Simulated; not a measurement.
## Molecular dynamics of BiPO4

The input (input.yaml):

```yaml
crystal:
  lattice:
    - [5.008497, 0.0, 0.0]
    - [0.0, 7.630397, 0.0]
    - [-0.430256, 0.0, 5.022644]
  atoms:
    - { symbol: Bi, position: [0.131194, 0.75, 0.136933] }
    - { symbol: Bi, position: [0.868806, 0.25, 0.863067] }
    - { symbol: P, position: [0.659958, 0.75, 0.667883] }
    - { symbol: P, position: [0.340042, 0.25, 0.332117] }
    - { symbol: O, position: [0.810469, 0.585127, 0.825316] }
    - { symbol: O, position: [0.29687, 0.25, 0.646656] }
    - { symbol: O, position: [0.189531, 0.085127, 0.174684] }
    - { symbol: O, position: [0.189531, 0.414873, 0.174684] }
    - { symbol: O, position: [0.810469, 0.914873, 0.825316] }
    - { symbol: O, position: [0.70313, 0.75, 0.353344] }
    - { symbol: O, position: [0.340029, 0.75, 0.692886] }
    - { symbol: O, position: [0.659971, 0.25, 0.307114] }
basis:
  ecutwfc: 420.0
kpoints:
  mp_grid: { grid: [2, 2, 2] }
hamiltonian:
  xc: lda
scf:
  occupations: { method: fermi_dirac, width: 0.3 }
  lower_state_search: "off"
md:
  timestep: 0.75
  n_steps: 210
  ensemble: nvt_langevin
  temperature: 3500.0
  initial_velocities: maxwell_boltzmann
  seed: 909430
  friction: 0.02
```

Run as:

```bash
$ dft run input.yaml --threads 1 --pin off --max-ram 3072MiB --backend cpu --events-out ev --progress --plain --runs-dir out
```

It starts from an unrelaxed structure (largest force component 2.68 eV/Å).

Output, in part (step lines):

```
md step     0: t =     0.00 fs  T =  3208.3 K  F+E_penalty+E_count = -30066.66695543 eV  E_kin = 4.976510 eV  (10 SCF iters)
md step     1: t =     0.75 fs  T =  3081.9 K  F+E_penalty+E_count = -30066.52074614 eV  E_kin = 4.780465 eV  (9 SCF iters)
md step     2: t =     1.50 fs  T =  2943.1 K  F+E_penalty+E_count = -30066.35625993 eV  E_kin = 4.565098 eV  (9 SCF iters)
md step     3: t =     2.25 fs  T =  2520.1 K  F+E_penalty+E_count = -30066.18562243 eV  E_kin = 3.908962 eV  (9 SCF iters)
md step     4: t =     3.00 fs  T =  2679.0 K  F+E_penalty+E_count = -30066.01816663 eV  E_kin = 4.155426 eV  (9 SCF iters)
md step     5: t =     3.75 fs  T =  2408.4 K  F+E_penalty+E_count = -30065.86515876 eV  E_kin = 3.735742 eV  (7 SCF iters)
md step     6: t =     4.50 fs  T =  2490.8 K  F+E_penalty+E_count = -30065.73216933 eV  E_kin = 3.863514 eV  (7 SCF iters)
md step     7: t =     5.25 fs  T =  2174.7 K  F+E_penalty+E_count = -30065.61270146 eV  E_kin = 3.373255 eV  (7 SCF iters)
[... lines left out ...]
md step   209: t =   156.75 fs  T =  4176.6 K  F+E_penalty+E_count = -30063.38034465 eV  E_kin = 6.478430 eV  (7 SCF iters)
md step   210: t =   157.50 fs  T =  4144.1 K  F+E_penalty+E_count = -30063.39974608 eV  E_kin = 6.428011 eV  (10 SCF iters)
```

The steps, from the saved trajectory:

```
time (fs)  T (K)  potential energy less start (eV)
      0.0   3208                             0.000
      5.2   2175                             1.054
     10.5   2002                             1.407
     15.8   2439                             1.210
     21.0   3003                             1.069
     26.2   2985                             1.709
     31.5   3382                             1.024
     36.8   2994                             0.889
     42.0   2260                             1.508
     47.2   2779                             1.551
     52.5   2177                             2.006
     57.8   1983                             2.592
     63.0   2192                             1.984
     68.2   3238                             1.131
     73.5   2717                             2.070
     78.8   2341                             2.177
     84.0   1861                             2.444
     89.2   1820                             2.457
     94.5   2858                             1.558
     99.8   3322                             1.270
    105.0   2586                             2.317
    110.2   3335                             1.442
    115.5   2641                             2.450
    120.8   1748                             3.170
    126.0   2479                             2.273
    131.2   2778                             2.284
    136.5   2835                             3.833
    141.8   4209                             2.866
    147.0   3530                             3.143
    152.2   3423                             4.098
    157.5   4144                             3.267
```

All steps were run. The mean temperature of the second half is 19 % below the set value. A run of 0.16 ps of so small a system gives no equilibrium averages. Limits of this set-up: coarse k mesh.

Mean squared displacements from the first frame to the last, about the centre of mass: Bi 0.23 Å², P 0.28 Å², O 0.96 Å².

Last frame:

```xyz
12
Lattice="5.0085 0.0000 0.0000 0.0000 7.6304 0.0000 -0.4303 0.0000 5.0226" Properties=species:S:1:pos:R:3
Bi 0.878 5.914 0.425
Bi 3.849 1.646 4.737
P 3.409 6.163 3.272
P 1.169 2.333 1.931
O 4.183 4.971 3.766
O -0.242 1.702 2.469
O 1.206 1.280 0.653
O 0.450 3.913 1.228
O 3.891 7.382 4.074
O 3.639 6.397 1.715
O 2.095 6.233 4.078
O 2.589 2.387 2.665
```

The run took 9.2 min on 1 CPU thread of a shared host.
